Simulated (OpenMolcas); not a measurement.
# Pt⁶⁺ among point charges: CASSCF and CASPT2 levels and susceptibility

Aim: the splitting of the states of Pt⁶⁺ in the field of 6 point charges, its lowest levels with spin-orbit coupling and its magnetic susceptibility.

Method: state-averaged CASSCF and CASPT2, spin-orbit coupling by RASSI with atomic mean-field integrals. Code: OpenMolcas 26.06.

### Step 1. The atom as given

| Quantity | Value |
| --- | --- |
| Species | Pt⁶⁺ (platinum, Z = 78, 72 electrons) |
| Basis | ANO-RCC-VDZP [7s6p4d2f], 59 functions |
| Scalar Hamiltonian | DKH2, point nucleus |
| Inactive shells | 1s 2s 2p 3s 3p 3d 4s 4p 4d 4f 5s 5p |
| Active space | 4 electrons in 5 orbitals (5d) |
| Some configurations of this space | 5d4 |
| Orbitals | optimised for each spin and parity, averaged over all roots |

The outer shells:

5d4
```
5d [↑ ][↑ ][↑ ][↑ ][  ]
```

The ion sits among 6 point charges of -1.7 e arranged as an octahedron (Oh), 2.1 Å from the ion.

Each step is its own input file, run in one work folder so that later steps find the files of earlier ones. Labels, J, g values, rates, χT and fits are worked out afterwards by a script from the matrices that RASSI stores. The input lists half of the charges; inversion (Group=XYZ) makes the rest.

### Step 2. One- and two-electron integrals

Input file a.inp:

```
&GATEWAY
Coord
1

Pt 0.0 0.0 0.0
Basis=ANO-RCC-VDZP
Group=XYZ
NoMove
AngMom=0.0 0.0 0.0
AMFI
XField
3 Angstrom 0
2.100000 0.000000 0.000000 -1.700000
0.000000 2.100000 0.000000 -1.700000
0.000000 0.000000 2.100000 -1.700000
&SEWARD
```

Started as:

```console
> OMP_NUM_THREADS=1 MOLCAS_MEM=1689 MOLCAS_PROJECT=a pymolcas a.inp > a.log
```

Output:

```text
Basis set label: PT.ANO-RCC...7S6P4D2F.

      Electronic valence basis set:
      ------------------
      Associated Effective Charge  78.000000 au
      Associated Actual Charge     78.000000 au
      Nuclear Model: Point charge

      Shell  nPrim  nBasis  Cartesian Spherical Contaminant
         s      24       7        X
         p      21       6        X
         d      15       4                 X
         f      11       2                 X
                  Relativistic Douglas-Kroll-Hess integrals:
                    - DKH order of Hamiltonian: 2
                    - DKH order of Properties : 0
                  Atomic mean-field integrals
```

### Step 3. Reference wave functions, quintets of even parity, 5 roots

Input file a.inp:

```
&RASSCF
FileOrb=start.orb
Symmetry=1
Spin=5
nActEl=4 0 0
Inactive=15 19
Ras2=5 0
CIRoot=5 5 1
SDav=5
CIMx=300
Iter=120 100
PrWF=0.3
OrbListing=Nothing
MaxOrb=0
>>> COPY $Project.JobIph JOB001
```

Started as:

```console
> OMP_NUM_THREADS=1 MOLCAS_MEM=1689 MOLCAS_PROJECT=a pymolcas a.inp > a.log
```

start.orb holds the contracted functions of the basis, ordered by shell, or the orbitals of the step before.

Output, cut to the lines that bear on the results:

```text
[...]
      Number of active orbitals                  5
[...]
      Spin quantum number                      2.0
[...]
      Active orbitals                            5   0
[...]
      Number of CSFs                             5
      Number of root(s) required                 5
[...]
      Convergence after  7 iterations
[...]
      Natural orbitals and occupation numbers for root  1
      sym 1:   1.000000   1.000000   1.000000   1.000000  -0.000000
      Natural orbitals and occupation numbers for root  2
      sym 1:   1.000000   0.000000   1.000000   1.000000   1.000000
      Natural orbitals and occupation numbers for root  3
      sym 1:   1.000000   1.000000   1.000000  -0.000000   1.000000
::    RASSCF root number  1 Total energy: -18402.93865564
::    RASSCF root number  2 Total energy: -18402.93865564
::    RASSCF root number  3 Total energy: -18402.91980753
::    RASSCF root number  4 Total energy: -18402.91980753
::    RASSCF root number  5 Total energy: -18402.91980753
```

### Step 4. Reference wave functions, triplets of even parity, 45 roots

Input file a.inp:

```
&RASSCF
FileOrb=start.orb
Symmetry=1
Spin=3
nActEl=4 0 0
Inactive=15 19
Ras2=5 0
CIRoot=45 45 1
SDav=45
CIMx=300
Iter=120 100
PrWF=0.3
OrbListing=Nothing
MaxOrb=0
>>> COPY $Project.JobIph JOB002
```

Started as:

```console
> OMP_NUM_THREADS=1 MOLCAS_MEM=1689 MOLCAS_PROJECT=a pymolcas a.inp > a.log
```

Output, cut to the lines that bear on the results:

```text
[...]
      Number of active orbitals                  5
[...]
      Spin quantum number                      1.0
[...]
      Active orbitals                            5   0
[...]
      Number of CSFs                            45
      Number of root(s) required                45
[...]
      Convergence after  7 iterations
[...]
      Natural orbitals and occupation numbers for root  1
      sym 1:   1.005017   0.098456   1.740587   0.988788   0.167152
      Natural orbitals and occupation numbers for root  2
      sym 1:   1.734035   0.184437   1.012484   0.982131   0.086912
      Natural orbitals and occupation numbers for root  3
      sym 1:   1.727452   0.082618   0.991171   1.005078   0.193682
::    RASSCF root number  1 Total energy: -18402.85238928
::    RASSCF root number  2 Total energy: -18402.85238928
::    RASSCF root number  3 Total energy: -18402.85238928
[...]
::    RASSCF root number 27 Total energy: -18402.79881595
::    RASSCF root number 28 Total energy: -18402.79682610
::    RASSCF root number 29 Total energy: -18402.79682610
::    RASSCF root number 30 Total energy: -18402.79682610
```

### Step 5. Reference wave functions, singlets of even parity, 50 roots

Input file a.inp:

```
&RASSCF
FileOrb=start.orb
Symmetry=1
Spin=1
nActEl=4 0 0
Inactive=15 19
Ras2=5 0
CIRoot=50 50 1
SDav=50
CIMx=300
Iter=120 100
PrWF=0.3
OrbListing=Nothing
MaxOrb=0
>>> COPY $Project.JobIph JOB003
```

Output, cut to the lines that bear on the results:

```text
[...]
      Number of active orbitals                  5
[...]
      Spin quantum number                      0.0
[...]
      Active orbitals                            5   0
[...]
      Number of CSFs                            50
      Number of root(s) required                50
[...]
      Convergence after  6 iterations
[...]
      Natural orbitals and occupation numbers for root  1
      sym 1:   0.110693   0.169910   1.119080   0.868428   1.731890
      Natural orbitals and occupation numbers for root  2
      sym 1:   1.701984   0.112003   1.204912   0.180251   0.800851
      Natural orbitals and occupation numbers for root  3
      sym 1:   0.157173   0.119025   1.314110   1.688067   0.721626
::    RASSCF root number  1 Total energy: -18402.80420937
::    RASSCF root number  2 Total energy: -18402.80420937
::    RASSCF root number  3 Total energy: -18402.80420937
[...]
::    RASSCF root number 27 Total energy: -18402.73432247
::    RASSCF root number 28 Total energy: -18402.73423141
::    RASSCF root number 29 Total energy: -18402.71766351
::    RASSCF root number 30 Total energy: -18402.71766351
```

### Step 6. State interaction with spin-orbit coupling

Input file a.inp:

```
&RASSI
NrOfJobIphs=3 5 45 50
1 2 3 4 5
1 2 3 4 5 6 7 8 9 10 11 12 13 14 15 16 17 18 19 20 21 22 23 24 25 26 27
28 29 30 31 32 33 34 35 36 37 38 39 40 41 42 43 44 45
1 2 3 4 5 6 7 8 9 10 11 12 13 14 15 16 17 18 19 20 21 22 23 24 25 26 27
28 29 30 31 32 33 34 35 36 37 38 39 40 41 42 43 44 45 46 47 48 49 50
IphNames
JOB001
JOB002
JOB003
EJob
SpinOrbit
DIPRint=1.0
SOCoupling=1000.0
Subsets=2
Property=9
'ANGMOM' 1 'ANGMOM' 2 'ANGMOM' 3 'MLTPL  1' 1 'MLTPL  1' 2 'MLTPL  1' 3
'AMFI' 1 'AMFI' 2 'AMFI' 3
SOProperty=3
'ANGMOM' 1 'ANGMOM' 2 'ANGMOM' 3
```

Output:

```text
SPIN-FREE ENERGIES:
  (Shifted by EMIN (a.u.) =     -18402.9386556400)

 SF State       Relative EMIN(au)   Rel lowest level(eV)    D:o, cm**(-1)      L_eff

     1             0.0000000000        0.0000000000              0.0000         2.0
     2             0.0000000000        0.0000000000              0.0000         2.0
     3             0.0188481088        0.5128831685           4136.6817         2.0
     4             0.0188481088        0.5128831685           4136.6817         2.0
     5             0.0188481088        0.5128831685           4136.6817         2.0
     6             0.0862663594        2.3474272266          18933.2774         4.4
     7             0.0862663594        2.3474272266          18933.2774         4.4
     8             0.0862663594        2.3474272266          18933.2774         4.4
     9             0.0973219716        2.6482657584          21359.7038         5.0
    10             0.0973219716        2.6482657584          21359.7038         5.0
    11             0.1034712075        2.8155949933          22709.3051         3.7
    12             0.1034712075        2.8155949933          22709.3051         3.7
    13             0.1034712075        2.8155949933          22709.3051         3.7
    14             0.1042062548        2.8355966482          22870.6294         4.4
    15             0.1042062548        2.8355966482          22870.6294         4.4
    16             0.1042062548        2.8355966482          22870.6294         4.4
    17             0.1120658805        3.0494679591          24595.6178         3.0
    18             0.1173895891        3.1943334516          25764.0368         4.0
    19             0.1178909212        3.2079753926          25874.0665         4.4
    20             0.1178909212        3.2079753926          25874.0665         4.4
    21             0.1178909212        3.2079753926          25874.0665         4.4
    22             0.1227131833        3.3391958285          26932.4307         3.9
    23             0.1227131833        3.3391958285          26932.4307         3.9
    24             0.1227131833        3.3391958285          26932.4307         3.9
    25             0.1264961110        3.4421345346          27762.6873         3.9
    26             0.1264961110        3.4421345346          27762.6873         3.9
    27             0.1299842473        3.5370515598          28528.2448         3.6
    28             0.1299842473        3.5370515598          28528.2448         3.6
    29             0.1299842473        3.5370515598          28528.2448         3.6
    51             0.1344462689        3.6584693533          29507.5453         5.3
    52             0.1344462689        3.6584693533          29507.5453         5.3
    53             0.1344462689        3.6584693533          29507.5453         5.3
    54             0.1351456223        3.6774997273          29661.0356         5.7
    55             0.1351456223        3.6774997273          29661.0356         5.7
    30             0.1398396946        3.8052319416          30691.2654         3.0
    31             0.1398396946        3.8052319416          30691.2654         3.0
    32             0.1398396946        3.8052319416          30691.2654         3.0
    35             0.1418295408        3.8593784153          31127.9862         3.9
    33             0.1418295408        3.8593784153          31127.9862         3.9
    34             0.1418295408        3.8593784153          31127.9862         3.9
Eigenvalues of complex Hamiltonian:
   -----------------------------------
  (Shifted by EMIN (a.u.) =     -18402.9386556400)

 SO State       Relative EMIN(au)   Rel lowest level(eV)    D:o, cm**(-1)     J-value

     1            -0.0931304287        0.0000000000              0.0000         0.2
     2            -0.0588278479        0.9334207758           7528.5463         1.0
     3            -0.0588278479        0.9334207758           7528.5463         0.8
     4            -0.0588278479        0.9334207758           7528.5463         0.9
     5            -0.0344961151        1.5955209555          12868.7444         2.0
     6            -0.0344961151        1.5955209555          12868.7444         1.2
     7            -0.0299857042        1.7182554883          13858.6651         1.9
     8            -0.0299857042        1.7182554883          13858.6651         1.8
     9            -0.0299857042        1.7182554883          13858.6651         1.4
    10            -0.0179082168        2.0469006642          16509.3672         2.4
    11            -0.0096764647        2.2708980499          18316.0280         2.4
    12            -0.0096764647        2.2708980499          18316.0280         2.4
    13            -0.0096764647        2.2708980499          18316.0280         2.4
    14            -0.0059707812        2.3717348355          19129.3315         2.3
    15            -0.0059707812        2.3717348355          19129.3315         2.5
    16            -0.0059707812        2.3717348355          19129.3315         2.6
    17             0.0005954124        2.5504100659          20570.4444         3.2
    18             0.0016554200        2.5792543404          20803.0892         3.4
    19             0.0016554200        2.5792543403          20803.0892         2.9
    20             0.0027166235        2.6081311595          21035.9965         2.7
    21             0.0027166235        2.6081311595          21035.9965         3.5
    22             0.0027166235        2.6081311595          21035.9965         3.0
    23             0.0030739610        2.6178548081          21114.4230         3.4
    24             0.0030739610        2.6178548081          21114.4230         2.9
    25             0.0030739610        2.6178548081          21114.4230         2.9
    26             0.0314740263        3.3906599552          27347.5168         1.7
    27             0.0425911633        3.6931726625          29787.4464         3.0
    28             0.0425911633        3.6931726625          29787.4464         3.4
    29             0.0425911633        3.6931726625          29787.4464         3.1
    30             0.0450519643        3.7601344707          30327.5298         3.0
    31             0.0450519643        3.7601344707          30327.5298         3.2
    32             0.0490876035        3.8699498075          31213.2502         3.7
    33             0.0490876035        3.8699498075          31213.2502         1.8
    34             0.0490876035        3.8699498075          31213.2502         3.7
    35             0.0607552251        4.1874419641          33773.9971         2.6
    36             0.0607552251        4.1874419640          33773.9971         2.9
    37             0.0607552251        4.1874419641          33773.9971         2.4
    38             0.0610048888        4.1942356599          33828.7920         2.6
    39             0.0727166597        4.5129291818          36399.2286         3.5
    40             0.0727166597        4.5129291817          36399.2286         3.0
    41             0.0727166597        4.5129291818          36399.2286         3.0
Weights of the five most important spin-orbit-free states for each spin-orbit state.

 SO State  Total energy (au)           Spin-free states, spin, and weights
 -------------------------------------------------------------------------------------------------------
    1        -0.093130       2 2.0  0.1509    1 2.0  0.1509    5 2.0  0.0956    4 2.0  0.0956    3 2.0  0.0956
    2        -0.058828       2 2.0  0.3400    5 2.0  0.2012    1 2.0  0.1126    4 2.0  0.0930    3 2.0  0.0708
    3        -0.058828       1 2.0  0.2854    3 2.0  0.1957    2 2.0  0.1672    4 2.0  0.1148    5 2.0  0.0545
    4        -0.058828       1 2.0  0.2809    2 2.0  0.1717    4 2.0  0.1572    5 2.0  0.1093    3 2.0  0.0985
    5        -0.034496       1 2.0  0.3290    2 2.0  0.3290    5 2.0  0.1469    4 2.0  0.0490    3 2.0  0.0359
    6        -0.034496       2 2.0  0.3290    1 2.0  0.3290    3 2.0  0.1186    4 2.0  0.1055   38 1.0  0.0129
    7        -0.029986       2 2.0  0.3829    1 2.0  0.1940    5 2.0  0.1139    3 2.0  0.1119    4 2.0  0.0934
    8        -0.029986       2 2.0  0.3775    1 2.0  0.1995    4 2.0  0.1173    5 2.0  0.1114    3 2.0  0.0906
    9        -0.029986       1 2.0  0.4719    3 2.0  0.1167    4 2.0  0.1086    2 2.0  0.1050    5 2.0  0.0940
   10        -0.017908       1 2.0  0.4338    2 2.0  0.4338   40 1.0  0.0171   39 1.0  0.0171   38 1.0  0.0171
   11        -0.009676       3 2.0  0.2596    4 2.0  0.2298    2 2.0  0.1586    5 2.0  0.0773    1 2.0  0.0668
   12        -0.009676       4 2.0  0.2586    3 2.0  0.2292    2 2.0  0.1710    5 2.0  0.0788    1 2.0  0.0545
```


Spin-free states, with their symmetry labels:

| state | degeneracy | E (cm-1) | free-ion L (%) |
| --- | --- | --- | --- |
| 5E | 2 | 0 | D (100) |
| 5T2 | 3 | 4137 | D (100) |
| 3T1 | 3 | 18933 | H (68) |
| 3E | 2 | 21360 | H (97) |
| 3T1 | 3 | 22709 | H (45) |
| 3T2 | 3 | 22871 | H (65) |
| 3A2 | 1 | 24596 | F (100) |
| 3A1 | 1 | 25764 | G (100) |
| 3T1 | 3 | 25874 | H (65) |
| 3T2 | 3 | 26932 | F (55) |
| 3E | 2 | 27763 | G (91) |
| 3T1 | 3 | 28528 | G (65) |
| 1T2 | 3 | 29508 | I (61) |
| 1E | 2 | 29661 | I (88) |
| 3T1 | 3 | 30691 | F (44) |
| 3T2 | 3 | 31128 | G (85) |
| 1A2 | 1 | 31875 | I (99) |
| 1T2 | 3 | 32528 | I (52) |
| 1A1 | 1 | 32641 | I (49) |
| 1T1 | 3 | 33382 | I (60) |
| 3E | 2 | 34505 | D (93) |
| 1T2 | 3 | 35874 | I (84) |
| 3T2 | 3 | 36126 | D (96) |
| 1E | 2 | 36665 | G (89) |

With spin-orbit coupling:

```csv
E (cm-1),Degeneracy,Label,2S+1
0.0,1,A1,5
7529,3,T1,5
12869,2,E,5
13859,3,T2,5
16509,1,A2,5
18316,3,T2,5
19129,3,T1,5
20570,1,A1,5
20803,2,E,5
21036,3,T1,5
21114,3,T2,5
27348,1,A1,3
29787,3,T2,3
30328,2,E,3
31213,3,T1,3
33774,3,T1,3
33829,1,A1,3
36399,3,T2,3
36510,3,T2,3
37197,2,E,3
37576,3,T1,3
38600,3,T1,3
38930,2,E,3
39157,1,A2,3
```

The table of states holds 24 of 43 computed; the rest, higher up, is left out.

Powder χT (cm³ K/mol): 0.00 at 2 K, 0.00 at 5 K, 0.00 at 10 K, 0.00 at 20 K, 0.01 at 50 K, 0.01 at 100 K, 0.02 at 150 K, 0.02 at 200 K, 0.03 at 250 K, 0.03 at 300 K.

A ligand-field fit to the states below 45000 cm-1 gives 10Dq = 4289 cm-1, B = 1003 cm-1 and C = 4202 cm-1 (C/B = 4.19), with a deviation of 38 cm-1.

[end of part 1 of 2]

Time and hardware: of two timed runs behind this, the shorter needed 10 s of wall time and the longer 34 s, on one thread of Intel Xeon Platinum 8488C (Sapphire Rapids). The hosts were shared with other jobs, which can slow a run.
